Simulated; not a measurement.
# SiF on P (001)

The task, for P: compare the adsorption sites of SiF.

Program: an electronic-structure code. Level of theory: DFT PBEsol, scalar-relativistic, plane waves, PAW. These are calculated values, not measurements.

5 further runs of the same task are left out: 1 that didn't finish, 4 set aside as unsound or not needed. Runs told in other sessions of the task aren't counted.

## 1. The starting structure

Symmetry: Cm, No. 8, monoclinic system. Conventional cell: a = 10.291 Å, b = 3.317 Å, c = 22.684 Å, α = 90.00°, β = 90.00°, γ = 90.00°. Around P (site symmetry m) lie 2 P at 2.23 Å. P (site symmetry m) is surrounded by 3 P at 2.23 to 2.25 Å. P (site symmetry m) has 3 P at 2.25 to 2.27 Å in its first shell of neighbours. P (site symmetry m) has 4 P at 2.27 to 2.48 Å in its first shell of neighbours. P (site symmetry m) has 3 P at 2.24 to 2.48 Å in its first shell of neighbours. P (site symmetry m) has 3 P at 2.24 to 2.32 Å in its first shell of neighbours.

As a file:

```xyz
6
Lattice="3.3174 0.0000 0.0000 -1.6587 5.1454 0.0000 0.0000 0.0000 22.6840" Properties=species:S:1:pos:R:3 pbc="T T T"
P     1.6587    4.0619    8.5000
P     0.0000    4.0619    9.9869
P     1.6587    1.0834   10.5986
P     0.0011    0.7108   12.1087
P     1.6625    3.3848   11.9150
P     0.0047    2.7150   13.2710
```

Miller indices refer to the conventional cell of the relaxed bulk, Cmce (No. 64): a = 3.317 Å, b = 10.291 Å, c = 4.197 Å, α = 90.00°, β = 90.00°, γ = 90.00°.

This (001) slab, 5.7 Å thick as cut, with 17 Å of vacuum; its outer planes are P (top) and P (bottom), was relaxed beforehand with its lower half held: -4438.6065 eV, work function 4.60 eV (top face), 5.39 eV (bottom face), dipole along +c 0.075 e·Å per cell.

## 2. Start: SiF, top (P)

input.yaml reads:

```yaml
crystal:
  lattice:
    - [3.3174145446, 0.0, 0.0]
    - [-1.6587072723, 5.1453562257, 0.0]
    - [0.0, 0.0, 26.2340286018]
  atoms:
    - { symbol: P, position: [0.8947174926, 0.7894349852, 0.3240066605] }
    - { symbol: P, position: [0.3947174926, 0.7894349852, 0.3806832838] }
    - { symbol: P, position: [0.6052825074, 0.2105650148, 0.404001474] }
    - { symbol: P, position: [0.0694122264, 0.1381482299, 0.4615653306] }
    - { symbol: P, position: [0.8300705599, 0.6578428186, 0.4541805427] }
    - { symbol: P, position: [0.265241179, 0.5276566235, 0.5058708729] }
    - { symbol: Si, position: [0.265241179, 0.5276566235, 0.5889690518] }
    - { symbol: F, position: [0.1273295388, 0.4562344366, 0.6480526193] }
basis:
  ecutwfc: 420
kpoints:
  mp_grid: { grid: [9, 6, 1] }
hamiltonian:
  xc: pbesol
scf:
  occupations: { method: gaussian, width: 0.1 }
output:
  forces: true
  eigenvalues: true
  write_density: true
  write_potential: true
  elf: true
  volumetric_format: npy
relax:
  adjacent_minimum: "off"
  f_tol: 0.03
  max_steps: 70
  constraints: [{ sites: [0, 1, 2] }]
efield:
  axis: 3
  dipole_correction: true
  ramp_width: 0.04
```

Command:

```console
$ dft run input.yaml --threads 2 --pin off --max-ram 5120MiB --backend cpu --events-out ev --progress --plain --runs-dir out
```

The log of the run:

```text
Warning: RAYON_NUM_THREADS=2 ignored (pool sized by the plan → 2); use --threads N
Engine: dft, x86_64-unknown-linux-gnu
Pseudopotentials: kind: paw
Pseudopotential: P, paw, valence charge 5, recommended cutoff 420 eV (normal), P.paw
Pseudopotential: Si, paw, valence charge 4, recommended cutoff 420 eV (normal), Si.paw
Pseudopotential: F, paw, valence charge 7, recommended cutoff 420 eV (normal), F.paw
Functional definition: PBEsol
  exchange = pbesol_x
  correlation = pbesol_c
Crystal: 8 atoms, lattice volume = 447.796 Å³
Basis set: ecut = 420 eV, 8711 PW (Γ), exchange–correlation on 48×80×360 points (8 copies of the dense FFT grid, shifted against one another)
Bands: 29, of which v1, the nominal top of the filled ones, is band 21 counted from 1 (20 counted from 0)
Symmetry: 1 space group operations
Space group: P1 (ITA 1), of the structure as read, at distance tolerance 7.7e-5 Å
k-points: 28 of 54 (time reversal used)
Non-local potential: P, projectors of the file, l = 0: 2, l = 1: 2, l = 2: 2
Non-local potential: Si, projectors of the file, l = 0: 2, l = 1: 2, l = 2: 2
Non-local potential: F, projectors of the file, l = 0: 2, l = 1: 2, l = 2: 1
PAW form: soft (Blöchl's): semilocal exchange-correlation on the pseudo side does not see the compensation charge
PAW frozen core: P, regenerated for the run's functional, and the local potential with it (the file was generated under x = pbe(κ = 0.804, μ = 0.2195149727645171), c = pbe(β = 0.06672455060314922))
PAW frozen core: Si, regenerated for the run's functional, and the local potential with it (the file was generated under x = pbe(κ = 0.804, μ = 0.2195149727645171), c = pbe(β = 0.06672455060314922))
PAW frozen core: F, regenerated for the run's functional, and the local potential with it (the file was generated under x = pbe(κ = 0.804, μ = 0.2195149727645171), c = pbe(β = 0.06672455060314922))
PAW one-centre angular grid: P, 110 points (default); XC on 64 Gauss nodes
PAW one-centre angular grid: Si, 110 points (default); XC on 64 Gauss nodes
PAW one-centre angular grid: F, 110 points (default); XC on 64 Gauss nodes
Initial density: superposition of atomic densities (neutral atoms: chi_scale 0, normalization atom), corrected by the library's trained network
Initial wavefunctions: pseudopotential atomic-orbital guess
Functional: x = pbesol(κ = 0.804, μ = 0.12345679012345678), c = pbesol(β = 0.046)
SCF iter   1: F=—  HF=-5858.747200 eV  |F-HF|=—  |Δ(HF+E_count)|=         —  Δρ=4.23e-3  dr2=1.26e-1  ethr=1.77e-3  p=0.021 e·Å  D=8.66e-3 V/Å  ΔV_dip=-0.23 eV  dr2_dipole=5.89e-3  V_vac-E_F(+/−)=5.45/5.67 eV  ⟨swp⟩=11.6  Hψ=6235  notcnv=0
efield: sawtooth ramp at fractional position 0.9660 (placed from the atoms, in the widest stretch of the axis that holds none; the zero of the levels goes with the place), width 0.0400; the density the first Hamiltonian is built on has a dipole p = 0.021 e·Å; the dipole correction subtracts the counter field D = 8.66e-3 V/Å, which shifts the + side's vacuum level by -0.23 eV against the − side's; the planar-averaged density in the ramp window peaks in size at 3.4e-6 e/Å³
preconditioner: auto → LDOS  [metal: Δε(μ)=0.014 eV  Ē_g=8.604 eV  σ=0.100 eV  W_gap=0.08  n_scr=36 (ndim 8)  ℏωp=11.0 eV  f_vac=0.604  D(μ)=5.22/eV (n_scr^D=26)  β→1.0]
SCF iter   2: F=—  HF=-5858.730790 eV  |F-HF|=—  |Δ(HF+E_count)|=   1.64e-2  Δρ=2.89e-3  dr2=3.57e-2  ethr=3.06e-4  p=-0.074 e·Å  D=-2.99e-2 V/Å  ΔV_dip=0.78 eV  dr2_dipole=1.90e-3  V_vac-E_F(+/−)=6.16/5.37 eV  ⟨swp⟩=2.0  Hψ=1796  notcnv=0  defer=49
SCF iter   3: F=—  HF=-5858.726884 eV  |F-HF|=—  |Δ(HF+E_count)|=   3.91e-3  Δρ=6.82e-4  dr2=5.23e-3  ethr=8.70e-5  p=-0.062 e·Å  D=-2.49e-2 V/Å  ΔV_dip=0.65 eV  dr2_dipole=1.09e-4  V_vac-E_F(+/−)=6.06/5.41 eV  ⟨swp⟩=2.0  Hψ=1340  notcnv=0  defer=49
SCF iter   4: F=—  HF=-5858.726409 eV  |F-HF|=—  |Δ(HF+E_count)|=   4.75e-4  Δρ=2.54e-4  dr2=8.22e-4  ethr=1.28e-5  p=-0.068 e·Å  D=-2.75e-2 V/Å  ΔV_dip=0.72 eV  dr2_dipole=9.66e-6  V_vac-E_F(+/−)=6.10/5.38 eV  ⟨swp⟩=2.9  Hψ=1417  notcnv=0  defer=49
SCF iter   5: F=—  HF=-5858.726390 eV  |F-HF|=—  |Δ(HF+E_count)|=   1.91e-5  Δρ=1.32e-4  dr2=1.53e-4  ethr=2.01e-6  p=-0.071 e·Å  D=-2.86e-2 V/Å  ΔV_dip=0.75 eV  dr2_dipole=6.30e-6  V_vac-E_F(+/−)=6.13/5.38 eV  ⟨swp⟩=3.0  Hψ=1402  notcnv=0  defer=49
SCF iter   6: F=-5858.726359 eV  HF=-5858.726373 eV  |F-HF|=1.39e-5  |Δ(HF+E_count)|=   1.73e-5  Δρ=3.95e-5  dr2=2.16e-5  ethr=5.49e-8  p=-0.071 e·Å  D=-2.88e-2 V/Å  ΔV_dip=0.75 eV  dr2_dipole=3.19e-6  V_vac-E_F(+/−)=6.13/5.38 eV  ⟨swp⟩=21.0  Hψ=9867  notcnv=0
SCF 1 converged in 6 iterations: F = -5858.726359 eV  dr2 = 2.16e-5
relax step   1: F+E_penalty+E_count = -5858.72635880 eV  Δ(F+E_penalty+E_count) = +0.000e0 eV  max|allowed force component| = 2.089e0 eV/Å  Δτ_max = 0.0000 Å  (6 SCF iters, dr2 threshold 2.25e-5 eV, accepted)
[... from here on, the SCF cycles and remarks between the steps are left out, and one step in 2 is shown ...]
relax step   2: F+E_penalty+E_count = -5859.14334122 eV  Δ(F+E_penalty+E_count) = -4.170e-1 eV  max|allowed force component| = 1.948e0 eV/Å  Δτ_max = 0.1947 Å  (5 SCF iters, dr2 threshold 1.00e-4 eV, accepted)
relax step   4: F+E_penalty+E_count = -5859.73568935 eV  Δ(F+E_penalty+E_count) = -2.847e-1 eV  max|allowed force component| = 1.837e0 eV/Å  Δτ_max = 0.1940 Å  (5 SCF iters, dr2 threshold 1.00e-4 eV, accepted)
relax step   6: F+E_penalty+E_count = -5860.05344395 eV  Δ(F+E_penalty+E_count) = -1.122e-1 eV  max|allowed force component| = 6.436e-1 eV/Å  Δτ_max = 0.2000 Å  (5 SCF iters, dr2 threshold 1.00e-4 eV, accepted)
relax step   8: F+E_penalty+E_count = -5860.13955970 eV  Δ(F+E_penalty+E_count) = -1.810e-2 eV  max|allowed force component| = 2.158e-1 eV/Å  Δτ_max = 0.0858 Å  (6 SCF iters, dr2 threshold 1.12e-5 eV, accepted)
relax step  10: F+E_penalty+E_count = -5860.19563144 eV  Δ(F+E_penalty+E_count) = -2.276e-2 eV  max|allowed force component| = 1.305e-1 eV/Å  Δτ_max = 0.1952 Å  (6 SCF iters, dr2 threshold 3.97e-6 eV, accepted)
relax step  12: F+E_penalty+E_count = -5860.25156646 eV  Δ(F+E_penalty+E_count) = -2.973e-2 eV  max|allowed force component| = 3.186e-1 eV/Å  Δτ_max = 0.1959 Å  (5 SCF iters, dr2 threshold 8.93e-5 eV, accepted)
relax step  14: F+E_penalty+E_count = -5860.31738400 eV  Δ(F+E_penalty+E_count) = -3.398e-2 eV  max|allowed force component| = 3.812e-1 eV/Å  Δτ_max = 0.1950 Å  (4 SCF iters, dr2 threshold 1.00e-4 eV, accepted)
relax step  16: F+E_penalty+E_count = -5860.39386522 eV  Δ(F+E_penalty+E_count) = -3.738e-2 eV  max|allowed force component| = 3.612e-1 eV/Å  Δτ_max = 0.1949 Å  (5 SCF iters, dr2 threshold 1.00e-4 eV, accepted)
relax step  18: F+E_penalty+E_count = -5860.47168140 eV  Δ(F+E_penalty+E_count) = -4.781e-2 eV  max|allowed force component| = 2.794e-1 eV/Å  Δτ_max = 0.1945 Å  (5 SCF iters, dr2 threshold 1.00e-4 eV, accepted)
relax step  20: F+E_penalty+E_count = -5860.54544716 eV  Δ(F+E_penalty+E_count) = -3.782e-2 eV  max|allowed force component| = 2.287e-1 eV/Å  Δτ_max = 0.1951 Å  (6 SCF iters, dr2 threshold 3.05e-5 eV, accepted)
relax step  22: F+E_penalty+E_count = -5860.62492117 eV  Δ(F+E_penalty+E_count) = -4.232e-2 eV  max|allowed force component| = 1.637e-1 eV/Å  Δτ_max = 0.1950 Å  (6 SCF iters, dr2 threshold 1.33e-5 eV, accepted)
relax step  24: F+E_penalty+E_count = -5860.71389840 eV  Δ(F+E_penalty+E_count) = -4.394e-2 eV  max|allowed force component| = 1.370e-1 eV/Å  Δτ_max = 0.1940 Å  (5 SCF iters, dr2 threshold 3.19e-5 eV, accepted)
relax step  26: F+E_penalty+E_count = -5860.78146241 eV  Δ(F+E_penalty+E_count) = -3.604e-2 eV  max|allowed force component| = 1.723e-1 eV/Å  Δτ_max = 0.1952 Å  (6 SCF iters, dr2 threshold 2.04e-5 eV, accepted)
relax step  28: F+E_penalty+E_count = -5860.84180229 eV  Δ(F+E_penalty+E_count) = -3.136e-2 eV  max|allowed force component| = 2.748e-1 eV/Å  Δτ_max = 0.1950 Å  (5 SCF iters, dr2 threshold 3.46e-5 eV, accepted)
relax step  30: F+E_penalty+E_count = -5860.91512936 eV  Δ(F+E_penalty+E_count) = -3.676e-2 eV  max|allowed force component| = 3.248e-1 eV/Å  Δτ_max = 0.1951 Å  (5 SCF iters, dr2 threshold 3.24e-5 eV, accepted)
relax step  32: F+E_penalty+E_count = -5860.99070719 eV  Δ(F+E_penalty+E_count) = -3.856e-2 eV  max|allowed force component| = 4.310e-1 eV/Å  Δτ_max = 0.1942 Å  (5 SCF iters, dr2 threshold 1.00e-4 eV, accepted)
relax step  34: F+E_penalty+E_count = -5861.04342870 eV  Δ(F+E_penalty+E_count) = -1.889e-2 eV  max|allowed force component| = 9.975e-2 eV/Å  Δτ_max = 0.2000 Å  (5 SCF iters, dr2 threshold 2.65e-5 eV, accepted)
relax step  36: F+E_penalty+E_count = -5861.04344668 eV  Δ(F+E_penalty+E_count) = -1.798e-5 eV  max|allowed force component| = 9.952e-2 eV/Å  Δτ_max = 0.0000 Å  (7 SCF iters, accepted)
relax step  38: F+E_penalty+E_count = -5861.04822524 eV  Δ(F+E_penalty+E_count) = -4.702e-3 eV  max|allowed force component| = 1.154e-1 eV/Å  Δτ_max = 0.0681 Å  (4 SCF iters, dr2 threshold 3.06e-5 eV, accepted)
relax step  40: F+E_penalty+E_count = -5861.05627692 eV  Δ(F+E_penalty+E_count) = -3.553e-3 eV  max|allowed force component| = 1.125e-1 eV/Å  Δτ_max = 0.0605 Å  (6 SCF iters, dr2 threshold 3.67e-6 eV, accepted)
relax step  42: F+E_penalty+E_count = -5861.09854773 eV  Δ(F+E_penalty+E_count) = -2.339e-2 eV  max|allowed force component| = 4.269e-1 eV/Å  Δτ_max = 0.2000 Å  (6 SCF iters, dr2 threshold 8.42e-5 eV, accepted)
relax step  44: F+E_penalty+E_count = -5861.11401409 eV  Δ(F+E_penalty+E_count) = -1.547e-2 eV  max|allowed force component| = 2.019e-1 eV/Å  Δτ_max = 0.0492 Å  (8 SCF iters, accepted)
relax step  46: F+E_penalty+E_count = -5861.11679392 eV  Δ(F+E_penalty+E_count) = -1.976e-4 eV  max|allowed force component| = 1.608e-2 eV/Å  Δτ_max = 0.0154 Å  (5 SCF iters, accepted)
WARN: The output density's exchange-correlation potential varies sharply where the density is thin. Do not read a vacuum level from v_tot or v_xc, or from such a field of the output density. On a cell that repeats whose density bears no net charge and no dipole along the vacuum's axis use v_es (v_loc + v_h of the components); under efield.dipole_correction with no amplitude use v_es + v_field, which holds any external_charges[].barrier, or the levels of the report's work_function block, which leave it out; under a non-zero efield.amplitude the vacuum is tilted and has no level; on a cell that repeats and bears such a dipole with no correction it is tilted too, and efield.dipole_correction with no amplitude gives each side of its ramp a level where efield: is served; in a cell that repeats whose density bears a net charge (total_charge, or a fill off its count) it is curved and has none; of a slab under crystal.periodic whose density bears no net charge use v_es, which has a level on each side, short of where the two are joined; of another it falls or rises all the way out and has none; of a slab beside external_charges read slab_vacuum_level instead, which it has where they leave it neutral. The grid or the basis barely resolves most such structure, and the values can differ between equally converged runs; as a rule a tighter scf.convergence.dr2_threshold does not remove it. Where the density itself ripples (under the LDA too) a higher basis.ecutwfc lessens it. The files hold the spikes' plane waves up to the density's cutoff. Files: v_tot_of_output_density and the like, and their columns of v_z.tsv (output.write_potential); v_xc_of_output_density and the like, and their columns of v_comp_z.tsv (output.write_potential_components). Measured: with its Gaussian average of σ = 0.25 Å subtracted twice, the exchange-correlation potential is over 0.1 eV at 149 of the grid points where the equally averaged density (valence and model cores) is under 1e-3 e/Å³, and 0.235 eV at the most among them, at an averaged density of 7.8e-4 e/Å³. The input density's (outcome.potential() and, of a run that writes arrays, v_tot and v_xc) is over 0.1 eV, so measured, at 147 points of its own thin density, 0.235 eV at the most. See output.write_potential in the manual, Limitations
SCF converged after 5 iterations
Free energy (F): -5861.116794 eV
Harris-Foulkes:  -5861.116794 eV  (|F-HF|=2.59e-9)
Internal energy: -5861.109208 eV  (E = F + TS)
E sigma→0 (E₀):  -5861.113001 eV
Entropy (-TS):   -0.007586 eV (-0.948 meV/atom)
Fermi energy:    -1.392788 eV
Dipole field:    D = -0.000041 V/Å  (p = -0.000101 e·Å, saw-weighted, corrected)
Work function:   Φ+ = 5.3051 eV   Φ− = 5.3040 eV
Levels:          The Fermi level and band energies are counted from a zero that moves with the ramp; work functions are not
--- Per-component energies (eV) ---
  E_band       = -353.039393
  E_kinetic    = 665.647834
  E_local      = -20063.245393  (includes V_loc(G=0)·N_el)
  E_nonlocal   = 303.021073
  E_hartree    = 9682.221306
  E_xc         = -497.218392
  E_vxc        = -509.531406  (∫ρ·V_xc dr)
  E_paw        = -4016.430935  (= ΣΔE_a)
  E_vpaw       = -113.390776  (= ΣTr[D̂ρ^β])
  E_aug_tail   = 0.002051  (compensation charges beyond the density's cutoff)
  E_efield     = 0.000000  (sawtooth field / dipole correction)
  E_vefield    = -0.000882  (∫n·V_field dr)
  E_ewald      = 8064.542668
  E_core_change = 0.350580  (= ΣΔE_core)
  E_smearing   = -0.007586  (= −TS)
  E_closure    = 0.000000  (closes the sum)
  Σ components = -5861.116794   (vs F -5861.116794, Δ=0.00e0)
--- Forces (eV/Å), atoms counted from 1 ---
  atom   1  P      0.01060703     0.03351993     1.21572802
  atom   2  P      0.07555689    -0.04267262    -1.27622390
  atom   3  P     -0.08532220     0.01552252     0.06661419
  atom   4  P     -0.00442005    -0.00000194     0.00384399
  atom   5  P      0.00033433    -0.00358957    -0.01608101
  atom   6  P     -0.00098130     0.00226734     0.00983345
  atom   7  Si     0.00983377     0.00743366    -0.01380408
  atom   8  F     -0.00559948    -0.01247014     0.01011773
  max |Σ_I F_I| component: 2.84e-5 eV/Å
--- Band table (eV; the first three rows and the last of 28) ---
[... 4 lines left out ...]
--- Relaxed structure (46 steps of the walk, 44 accepted, 0 SCFs on fresh bases) ---
  F+E_penalty+E_count = -5861.11679392 eV   max|allowed force component| = 1.608e-2 eV/Å
  atoms:
    - { symbol: P, position: [0.8947174925999999, 0.7894349851999999, 0.32400666049999993] }
    - { symbol: P, position: [0.39471749259999994, 0.7894349851999999, 0.38068328379999994] }
    - { symbol: P, position: [0.6052825074000001, 0.21056501479999998, 0.40400147399999997] }
    - { symbol: P, position: [0.07599593013236065, 0.14717859191128188, 0.45988025296353646] }
    - { symbol: P, position: [0.8727285335478041, 0.7162747896315144, 0.46905465807975505] }
    - { symbol: P, position: [0.37866330956648986, 0.7239964411391329, 0.5264700640866976] }
    - { symbol: Si, position: [0.4069812595611677, 1.2862167663703477, 0.5395066150217774] }
    - { symbol: F, position: [0.12233621125651362, 1.179721077586518, 0.5898599271770287] }
```

Run time: 8.3 min. Hardware: 2 threads of Intel Xeon 6975P-C (Granite Rapids), shared host; peak memory 0.8 GiB.

The steps of the relaxation:

```csv
step,E - E(step 1) (eV/cell),largest force component (eV/Å)
1,0.0000,2.0891
2,-0.4170,1.9476
3,-0.7246,2.1558
4,-1.0093,1.8370
5,-1.2149,1.1393
6,-1.3271,0.6436
7,-1.3951,0.2613
8,-1.4132,0.2158
9,-1.4465,0.1166
10,-1.4693,0.1305
11,-1.4955,0.2989
12,-1.5252,0.3186
13,-1.5570,0.3442
14,-1.5910,0.3812
15,-1.6301,0.3920
16,-1.6675,0.3612
17,-1.6975,0.4399
18,-1.7453,0.2794
19,-1.7813,0.2750
20,-1.8191,0.2287
21,-1.8562,0.1623
22,-1.8986,0.1637
23,-1.9436,0.1786
24,-1.9875,0.1370
25,-2.0191,0.1860
26,-2.0551,0.1723
27,-2.0841,0.2009
28,-2.1154,0.2748
29,-2.1520,0.2224
30,-2.1888,0.3248
31,-2.2258,0.4120
32,-2.2643,0.4310
33,-2.2982,0.2648
34,-2.3171,0.0998
35,-2.3171,0.1785
36,-2.3171,0.0995
37,-2.3172,0.1752
38,-2.3219,0.1154
39,-2.3264,0.0920
40,-2.3299,0.1125
41,-2.3488,0.2901
42,-2.3722,0.4269
43,-2.3691,0.6073
44,-2.3877,0.2019
45,-2.3902,0.0322
46,-2.3904,0.0161
```

Step 1 is the start. Steps 35, 43 were tried and not accepted.

The cell repeats along c, and a dipole correction in the vacuum removes the field between the copies.

Atoms 1, 2, 3, counted from 1, stay fixed.

This gives work function 5.31 eV.

Density in a lattice plane of the grid's cell (edges 5.41 and 26.23 Å, at 0.379 of the third edge), which holds P and Si.

Ten even steps from ' ' (0.00 e/Å³) to '@' (0.67 e/Å³):
```
            
            
            
            
            
            
            
  ++--      
..==::++@@%%
..====--@@##
::%%--......
##%%--..%%@@
::..    ++%%
            
            
            
            
            
            
            
```
Columns run along the first of these edges and rows up along the second, over one cell in 6 and 20 even steps from the bottom left corner. Atoms in the plane (fractional): P at (0.79, 0.38), P at (0.72, 0.53), Si at (0.29, 0.54).

ELF in the same plane.

Ten even steps from ' ' (0.00) to '@' (0.95):
```
            
            
            
            
            
            
            
  **==  ::..
----::%%%%@@
..**++--****
::%%++  ..  
##**##..@@**
--......****
..          
            
            
            
            
            
            
```
Columns run along the first of these edges and rows up along the second, over one cell in 6 and 20 even steps from the bottom left corner. Atoms in the plane (fractional): P at (0.79, 0.38), P at (0.72, 0.53), Si at (0.29, 0.54).

Both are smooth fields of the valence electrons: close to the nuclei they are not physical.

Maxima of ELF outside the ion cores: 0.97 beside P, off the lines to its neighbours, 0.9 Å from P; 0.96 beside Si, off the lines to its neighbours, 0.9 Å from Si; 0.94 in the shell around P, 0.8 Å from P.

## 3. The same system, input altered

input.yaml reads:

```yaml
crystal:
  lattice:
    - [3.3174145446, 0.0, 0.0]
    - [-1.6587072723, 5.1453562257, 0.0]
    - [0.0, 0.0, 26.2340286018]
  atoms:
    - { symbol: P, position: [0.8947174926, 0.7894349852, 0.3240066605] }
    - { symbol: P, position: [0.3947174926, 0.7894349852, 0.3806832838] }
    - { symbol: P, position: [0.6052825074, 0.2105650148, 0.404001474] }
    - { symbol: P, position: [0.0759959301, 0.1471785919, 0.459880253] }
    - { symbol: P, position: [0.8727285335, 0.7162747896, 0.4690546581] }
    - { symbol: P, position: [0.3786633096, 0.7239964411, 0.5264700641] }
    - { symbol: Si, position: [0.4069812596, 1.2862167664, 0.539506615] }
    - { symbol: F, position: [0.1223362113, 1.1797210776, 0.5898599272] }
basis:
  ecutwfc: 420
kpoints:
  mp_grid: { grid: [9, 6, 1] }
hamiltonian:
  xc: pbesol
scf:
  occupations: { method: fixed }
  max_iter: 75
output:
  forces: true
  eigenvalues: true
efield:
  axis: 3
  dipole_correction: true
  ramp_width: 0.04
```

Command:

```console
$ dft run input.yaml --threads 2 --pin off --max-ram 5120MiB --backend cpu --events-out ev --progress --plain --runs-dir out
```

The log of the run:

```text
Error: inconsistent input (scf.occupations.method, magnetization): a σ = 0 step fill (method: fixed, or a smearing width below the step floor) cannot realise an odd electron count (41) without a locked total moment — the per-k integer fill puts the same N_el/2 bands in each spin channel; set magnetization.spin_polarized: true with magnetization.spin_locking.lock_magnetization: hard and an odd magnetization.initial_magnetization (the unpaired electron then fills one channel), or use a smearing method with a finite width, such as fermi_dirac
```

It took 0.08 s on 2 threads of Intel Xeon 6975P-C (Granite Rapids), shared host; peak memory 0.096 GiB.

## 4. Reading the log

The program refused the input before any cycle. The line that matters: «inconsistent input (scf.occupations.method, magnetization): a σ = 0 step fill (method: fixed, or a smearing width below the step floor) cannot realise an odd electron count (41) without a locked total moment ...»

Look at the input: scf.occupations.method is fixed. Integer fillings are wrong where bands cross the Fermi level, and an odd count or a moment must be fixed by hand.

What to do: set scf.occupations.method to gaussian.

(Continued in part 2 of 3.)
